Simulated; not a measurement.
# The series with 82 electrons, Pb to Ts³⁵⁺

Aim: how levels and radii change as the nucleus grows at a fixed number of electrons, all in [Hg] 6p2.

The numbers are computed with a radial shooting solver on a logarithmic mesh, Libxc functionals (non-relativistic Kohn-Sham, PBEsol, spin-polarised, spherical densities, point nucleus; open shells are filled with parallel spins first), except any that are marked as measured or tabulated.

**1. The system**

| Property | Result |
| --- | --- |
| electrons | 82 |
| ions | Pb, Fr⁵⁺, U¹⁰⁺, Bk¹⁵⁺, No²⁰⁺, Bh²⁵⁺, Cn³⁰⁺, Ts³⁵⁺ |
| configuration | [Hg] 6p2 |

Outer shells as boxes (Hund's rule):

[Hg] 6p2
```
[Hg] core
6p [↑ ][↑ ][  ]
```

In the logs a row gives level, spin channel, occupation and eigenvalue; Etot, Ekin, Encl (electron-nucleus), Eh (Hartree) and Exc are energies, all in hartree; err is the last residual, it the number of iterations.

**2. Pb**

The run's settings:

```text
Z 82
configuration [Hg] 6p2
relativity non-relativistic
functional pbe_sol,pbe_sol
spin polarised
nucleus point
```

Standard output:

```text
1s      1   1.0000       -2902.16701353
2s      1   1.0000        -488.97124747
2p      1   3.0000        -470.90798024
3s      1   1.0000        -116.54917730
3p      1   3.0000        -107.94626601
3d      1   5.0000         -91.87462033
4s      1   1.0000         -25.77116834
4p      1   3.0000         -21.99623459
4d      1   5.0000         -15.02366229
4f      1   7.0000          -5.57628980
5s      1   1.0000          -4.19953867
5p      1   3.0000          -2.93389536
5d      1   5.0000          -0.89610249
6s      1   1.0000          -0.36453622
6p      1   2.0000          -0.15225132
1s      2   1.0000       -2902.16636248
2s      2   1.0000        -488.97108632
2p      2   3.0000        -470.90755867
3s      2   1.0000        -116.54884472
3p      2   3.0000        -107.94584579
3d      2   5.0000         -91.87425731
4s      2   1.0000         -25.77052157
4p      2   3.0000         -21.99553683
4d      2   5.0000         -15.02292380
4f      2   7.0000          -5.57546900
5s      2   1.0000          -4.19783024
5p      2   3.0000          -2.93196059
5d      2   5.0000          -0.89017277
6s      2   1.0000          -0.32271793
6p      2   0.0000          -0.10655450
Etot -19523.177591849922
Ekin 19518.211303815027
Encl -46465.58631755564
Eh 7782.441895019674
Exc -358.24447312898593
err 7.805853170270398e-10
it 15
```

The top filled level is 6p up, -4.143 eV.

From the orbitals of this run (lengths in bohr):

```csv
level,occupation,energy (eV),<r>,outermost maximum (interpolated),90 % within,nodes
5p up,3,-79.835,1.019,0.920,1.47,3
5p down,3,-79.783,1.019,0.920,1.47,3
5d up,5,-24.384,1.283,1.06,1.94,2
5d down,5,-24.223,1.275,1.06,1.92,2
6s up,1,-9.920,2.631,2.24,3.87,5
6s down,1,-8.782,2.604,2.21,3.84,5
6p up,2,-4.143,3.361,2.75,5.07,4
6p down,0,-2.899,3.426,2.72,5.25,4
```

The radial density on a logarithmic grid:

```csv
r (bohr),4πr²ρ (e/bohr)
0.000611,1.681
0.000980,4.068
0.00156,9.359
0.00250,20.62
0.00397,40.99
0.00637,71.38
0.0102,99.59
0.0162,104.2
0.0260,97.95
0.0417,131.3
0.0664,144.1
0.106,125.6
0.169,132.1
0.271,83.69
0.435,85.16
0.692,28.74
1.11,19.53
1.78,5.406
2.83,1.786
4.53,0.4124
7.21,0.02631
```

**3. Fr⁵⁺**

The run's settings:

```text
Z 87
configuration [Hg] 6p2 7s0 5f0 6d0
relativity non-relativistic
functional pbe_sol,pbe_sol
spin polarised
nucleus point
```

Standard output:

```text
1s      1   1.0000       -3286.38944173
2s      1   1.0000        -563.82144221
2p      1   3.0000        -544.40371670
3s      1   1.0000        -139.92991388
3p      1   3.0000        -130.55013559
3d      1   5.0000        -113.01766771
4s      1   1.0000         -34.82008887
4p      1   3.0000         -30.59445832
4d      1   5.0000         -22.74644449
4f      1   7.0000         -11.97421927
5s      1   1.0000          -8.42261674
5p      1   3.0000          -6.88116288
5d      1   5.0000          -4.25556634
6s      1   1.0000          -2.57829702
6p      1   2.0000          -2.13421416
7s      1   0.0000          -1.18074906
5f      1   0.0000          -1.57385101
6d      1   0.0000          -1.44615442
1s      2   1.0000       -3286.38696181
2s      2   1.0000        -563.82033468
2p      2   3.0000        -544.40176618
3s      2   1.0000        -139.92843409
3p      2   3.0000        -130.54833903
3d      2   5.0000        -113.01598065
4s      2   1.0000         -34.81738107
4p      2   3.0000         -30.59155644
4d      2   5.0000         -22.74340645
4f      2   7.0000         -11.97106705
5s      2   1.0000          -8.41523289
5p      2   3.0000          -6.87306220
5d      2   5.0000          -4.24223144
6s      2   1.0000          -2.50425319
6p      2   0.0000          -2.05648605
7s      2   0.0000          -1.14347980
5f      2   0.0000          -1.52488818
6d      2   0.0000          -1.37618887
Etot -22469.319253987156
Ekin 22464.1581349113
Encl -53217.84448785027
Eh 8675.976604811698
Exc -391.6095058598855
err 1.5288775313569866e-08
it 14
```

Highest occupied level: 6p up at -58.075 eV.

**4. U¹⁰⁺**

Changes since step 3:

```diff
@@ -1,2 +1,2 @@
-Z 87
+Z 92
 configuration [Hg] 6p2 7s0 5f0 6d0
```

Standard output:

```text
1s      1   1.0000       -3695.99707967
2s      1   1.0000        -645.35114966
2p      1   3.0000        -624.56779006
3s      1   1.0000        -166.58100430
3p      1   3.0000        -156.41352329
3d      1   5.0000        -137.40175262
4s      1   1.0000         -45.92585911
4p      1   3.0000         -41.23790999
4d      1   5.0000         -32.49661506
4f      1   7.0000         -20.39840817
5s      1   1.0000         -14.04876083
5p      1   3.0000         -12.21836136
5d      1   5.0000          -9.00146510
6s      1   1.0000          -5.77954280
6p      1   2.0000          -5.12737579
7s      1   0.0000          -3.13710169
5f      1   0.0000          -5.23999580
6d      1   0.0000          -4.02585974
1s      2   1.0000       -3695.99266741
2s      2   1.0000        -645.34901789
2p      2   3.0000        -624.56421736
3s      2   1.0000        -166.57834137
3p      2   3.0000        -156.41030598
3d      2   5.0000        -137.39869403
4s      2   1.0000         -45.92114115
4p      2   3.0000         -41.23287166
4d      2   5.0000         -32.49142492
4f      2   7.0000         -20.39325730
5s      2   1.0000         -14.03665366
5p      2   3.0000         -12.20519244
5d      2   5.0000          -8.98321313
6s      2   1.0000          -5.68414700
6p      2   0.0000          -5.02875768
7s      2   0.0000          -3.08945718
5f      2   0.0000          -5.19858249
6d      2   0.0000          -3.93149541
Etot -25639.587809535613
Ekin 25634.278809833108
Encl -60386.16382388599
Eh 9536.767803461586
Exc -424.4705989443156
err 6.3502905381373554e-09
it 14
```

Highest occupied level: 6p up at -139.52 eV.

**5. Bk¹⁵⁺**

Changes since step 4:

```diff
@@ -1,2 +1,2 @@
-Z 92
+Z 97
 configuration [Hg] 6p2 7s0 5f0 6d0
```

Standard output:

```text
1s      1   1.0000       -4130.77712406
2s      1   1.0000        -733.33816856
2p      1   3.0000        -711.18015823
3s      1   1.0000        -196.26375573
3p      1   3.0000        -185.29969057
3d      1   5.0000        -164.79410625
4s      1   1.0000         -58.83951963
4p      1   3.0000         -53.68032287
4d      1   5.0000         -44.03313770
4f      1   7.0000         -30.61085812
5s      1   1.0000         -20.85421078
5p      1   3.0000         -18.72870437
5d      1   5.0000         -14.92364265
6s      1   1.0000          -9.81289031
6p      1   2.0000          -8.96075881
7s      1   0.0000          -5.72996701
5f      1   0.0000         -10.21133340
6d      1   0.0000          -7.47071673
1s      2   1.0000       -4130.77069766
2s      2   1.0000        -733.33498675
2p      2   3.0000        -711.17491881
3s      2   1.0000        -196.25991288
3p      2   3.0000        -185.29504816
3d      2   5.0000        -164.78967421
4s      2   1.0000         -58.83286323
4p      2   3.0000         -53.67323323
4d      2   5.0000         -44.02593089
4f      2   7.0000         -30.60391085
5s      2   1.0000         -20.83792350
5p      2   3.0000         -18.71110388
5d      2   5.0000         -14.90123117
6s      2   1.0000          -9.69905069
6p      2   0.0000          -8.84415373
7s      2   0.0000          -5.67338408
5f      2   0.0000         -10.17222803
6d      2   0.0000          -7.35671249
Etot -29032.765527551957
Ekin 29027.333760098947
Encl -67985.34926700612
Eh 10382.332942672952
Exc -457.08296331773556
err 3.0540044476589277e-09
it 14
```

Highest occupied level: 6p up at -243.83 eV.

**6. No²⁰⁺**

Changes since step 5:

```diff
@@ -1,2 +1,2 @@
-Z 97
+Z 102
 configuration [Hg] 6p2 7s0 5f0 6d0
```

Standard output:

```text
1s      1   1.0000       -4590.65920455
2s      1   1.0000        -827.70580261
2p      1   3.0000        -804.16563972
3s      1   1.0000        -228.89060135
3p      1   3.0000        -217.12255803
3d      1   5.0000        -195.11151194
4s      1   1.0000         -73.46972616
4p      1   3.0000         -67.83235506
4d      1   5.0000         -57.27025872
4f      1   7.0000         -42.52713833
5s      1   1.0000         -28.76651104
5p      1   3.0000         -26.34251446
5d      1   5.0000         -21.95279165
6s      1   1.0000         -14.62602812
6p      1   2.0000         -13.57766110
7s      1   0.0000          -8.90992307
5f      1   0.0000         -16.34760400
6d      1   0.0000         -11.71100172
1s      2   1.0000       -4590.65069792
2s      2   1.0000        -827.70155416
2p      2   3.0000        -804.15870221
3s      2   1.0000        -228.88558884
3p      2   3.0000        -217.11649453
3d      2   5.0000        -195.10571216
4s      2   1.0000         -73.46118872
4p      2   3.0000         -67.82328087
4d      2   5.0000         -57.26113408
4f      2   7.0000         -42.51851893
5s      2   1.0000         -28.74634756
5p      2   3.0000         -26.32084512
5d      2   5.0000         -21.92658964
6s      2   1.0000         -14.49514282
6p      2   0.0000         -13.44443097
7s      2   0.0000          -8.84510193
5f      2   0.0000         -16.30864555
6d      2   0.0000         -11.57949546
Etot -32648.230718710034
Ekin 32642.69350552861
Encl -76019.9704518941
Eh 11218.586330047328
Exc -489.5401023918704
err 8.163136129584391e-10
it 15
```

Highest occupied level: 6p up at -369.47 eV.

**7. Bh²⁵⁺**

Changes since step 6:

```diff
@@ -1,2 +1,2 @@
-Z 102
+Z 107
 configuration [Hg] 6p2 7s0 5f0 6d0
```

Standard output:

```text
1s      1   1.0000       -5075.60871320
2s      1   1.0000        -928.41475195
2p      1   3.0000        -903.48609107
3s      1   1.0000        -264.41452516
3p      1   3.0000        -251.83628261
3d      1   5.0000        -228.31028725
4s      1   1.0000         -89.76849788
4p      1   3.0000         -83.64749490
4d      1   5.0000         -72.16390691
4f      1   7.0000         -56.10359412
5s      1   1.0000         -37.75040939
5p      1   3.0000         -35.02578340
5d      1   5.0000         -30.05440589
6s      1   1.0000         -20.19230576
6p      1   2.0000         -18.94959338
7s      1   0.0000         -12.65238877
5f      1   0.0000         -23.59075909
6d      1   0.0000         -16.71319471
1s      2   1.0000       -5075.59807197
2s      2   1.0000        -928.40942501
2p      2   3.0000        -903.47743202
3s      2   1.0000        -264.40835461
3p      2   3.0000        -251.82880449
3d      2   5.0000        -228.30312760
4s      2   1.0000         -89.75812366
4p      2   3.0000         -83.63648692
4d      2   5.0000         -72.15293703
4f      2   7.0000         -56.09338508
5s      2   1.0000         -37.72655500
5p      2   3.0000         -35.00026994
5d      2   5.0000         -30.02462944
6s      2   1.0000         -20.04519536
6p      2   0.0000         -18.80052393
7s      2   0.0000         -12.57974221
5f      2   0.0000         -23.55091763
6d      2   0.0000         -16.56540071
Etot -36485.60265257817
Ekin 36479.97306708556
Encl -84492.18947281814
Eh 12048.50417413114
Exc -521.890420976725
err 4.820229847043114e-10
it 15
```

Highest occupied level: 6p up at -515.64 eV.

**8. Cn³⁰⁺**

Changes since step 7:

```diff
@@ -1,2 +1,2 @@
-Z 107
+Z 112
 configuration [Hg] 6p2 7s0 5f0 6d0
```

Standard output:

```text
1s      1   1.0000       -5585.60577292
2s      1   1.0000       -1035.44149639
2p      1   3.0000       -1009.11890792
3s      1   1.0000        -302.80633109
3p      1   3.0000        -289.41260874
3d      1   5.0000        -264.36384388
4s      1   1.0000        -107.70693350
4p      1   3.0000        -101.09792776
4d      1   5.0000         -88.68795027
4f      1   7.0000         -71.31408160
5s      1   1.0000         -47.78566208
5p      1   3.0000         -44.75890438
5d      1   5.0000         -39.20833161
6s      1   1.0000         -26.49587624
6p      1   2.0000         -25.05980852
7s      1   0.0000         -16.94296772
5f      1   0.0000         -31.90934009
6d      1   0.0000         -22.45808890
1s      2   1.0000       -5585.59295184
2s      2   1.0000       -1035.43508225
2p      2   3.0000       -1009.10850947
3s      2   1.0000        -302.79901380
3p      2   3.0000        -289.40372307
3d      2   5.0000        -264.35533266
4s      2   1.0000        -107.69475683
4p      2   3.0000        -101.08502483
4d      2   5.0000         -88.67518966
4f      2   7.0000         -71.30234099
5s      2   1.0000         -47.75823773
5p      2   3.0000         -44.72969597
5d      2   5.0000         -39.17512103
6s      2   1.0000         -26.33307727
6p      2   0.0000         -24.89540693
7s      2   0.0000         -16.86276581
5f      2   0.0000         -31.86805383
6d      2   0.0000         -22.29478629
Etot -40544.62715167269
Ekin 40538.915550064805
Encl -93403.21562104352
Eh 12873.835735653533
Exc -554.1628163475136
err 3.0432164230775487e-10
it 15
```

The top filled level is 6p up, -681.91 eV.

**9. Ts³⁵⁺**

Changes since step 8:

```diff
@@ -1,2 +1,2 @@
-Z 112
+Z 117
 configuration [Hg] 6p2 7s0 5f0 6d0
```

Standard output:

```text
1s      1   1.0000       -6120.63788838
2s      1   1.0000       -1148.77063557
2p      1   3.0000       -1121.04943110
3s      1   1.0000        -344.04634228
3p      1   3.0000        -329.83262269
3d      1   5.0000        -303.25457525
4s      1   1.0000        -127.26619031
4p      1   3.0000        -120.16562651
4d      1   5.0000        -106.82554432
4f      1   7.0000         -88.14155407
5s      1   1.0000         -58.85945946
5p      1   3.0000         -55.52943335
5d      1   5.0000         -49.40166630
6s      1   1.0000         -33.52645342
6p      1   2.0000         -31.89753898
7s      1   0.0000         -21.77241224
5f      1   0.0000         -41.28398471
6d      1   0.0000         -28.93354312
1s      2   1.0000       -6120.62284937
2s      2   1.0000       -1148.76312772
2p      2   3.0000       -1121.03727946
3s      2   1.0000        -344.03788866
3p      2   3.0000        -329.82233636
3d      2   5.0000        -303.24472055
4s      2   1.0000        -127.25223816
4p      2   3.0000        -120.15085875
4d      2   5.0000        -106.81103488
4f      2   7.0000         -88.12832453
5s      2   1.0000         -58.82854835
5p      2   3.0000         -55.49663432
5d      2   5.0000         -49.36511905
6s      2   1.0000         -33.34834170
6p      2   0.0000         -31.71815685
7s      2   0.0000         -21.68484396
5f      2   0.0000         -41.24091835
6d      2   0.0000         -28.75527139
Etot -44825.125065913846
Ekin 44819.33990911286
Encl -102753.79443834096
Eh 13695.705519317946
Exc -586.3760560036902
err 2.236972899752958e-08
it 14
```

6p up is the highest filled level (-867.98 eV).

**10. What came out**

```csv
ion,E (hartree),ε(5d down) (eV),ε(6s up) (eV),ε(6s down) (eV),ε(6p up) (eV),"ε(6p down, empty) (eV)",<r>(6p up) (bohr)
Pb,-19523.1776,-24.223,-9.920,-8.782,-4.143,-2.899,3.361
Fr⁵⁺,-22469.3193,-115.44,-70.159,-68.144,-58.075,-55.960,2.005
U¹⁰⁺,-25639.5878,-244.45,-157.27,-154.67,-139.52,-136.84,1.567
Bk¹⁵⁺,-29032.7655,-405.48,-267.02,-263.92,-243.83,-240.66,1.314
No²⁰⁺,-32648.2307,-596.65,-397.99,-394.43,-369.47,-365.84,1.142
Bh²⁵⁺,-36485.6027,-817.01,-549.46,-545.46,-515.64,-511.59,1.014
Cn³⁰⁺,-40544.6272,-1066.0,-720.99,-716.56,-681.91,-677.44,0.9153
Ts³⁵⁺,-44825.1251,-1343.3,-912.30,-907.45,-867.98,-863.10,0.8354
```

**Reading.** From Pb to Ts³⁵⁺ the 6p up level deepens by a factor 210 and shrinks by a factor 4.02. The order of these tabulated levels, which need not hold every outer shell, does not change along the series. The configuration is held, so it need not be the ground state of every ion.

Run times: 8 timed runs behind this took 0.15 to 0.17 s of wall time each (median 0.17 s), on one thread (processor not recorded).
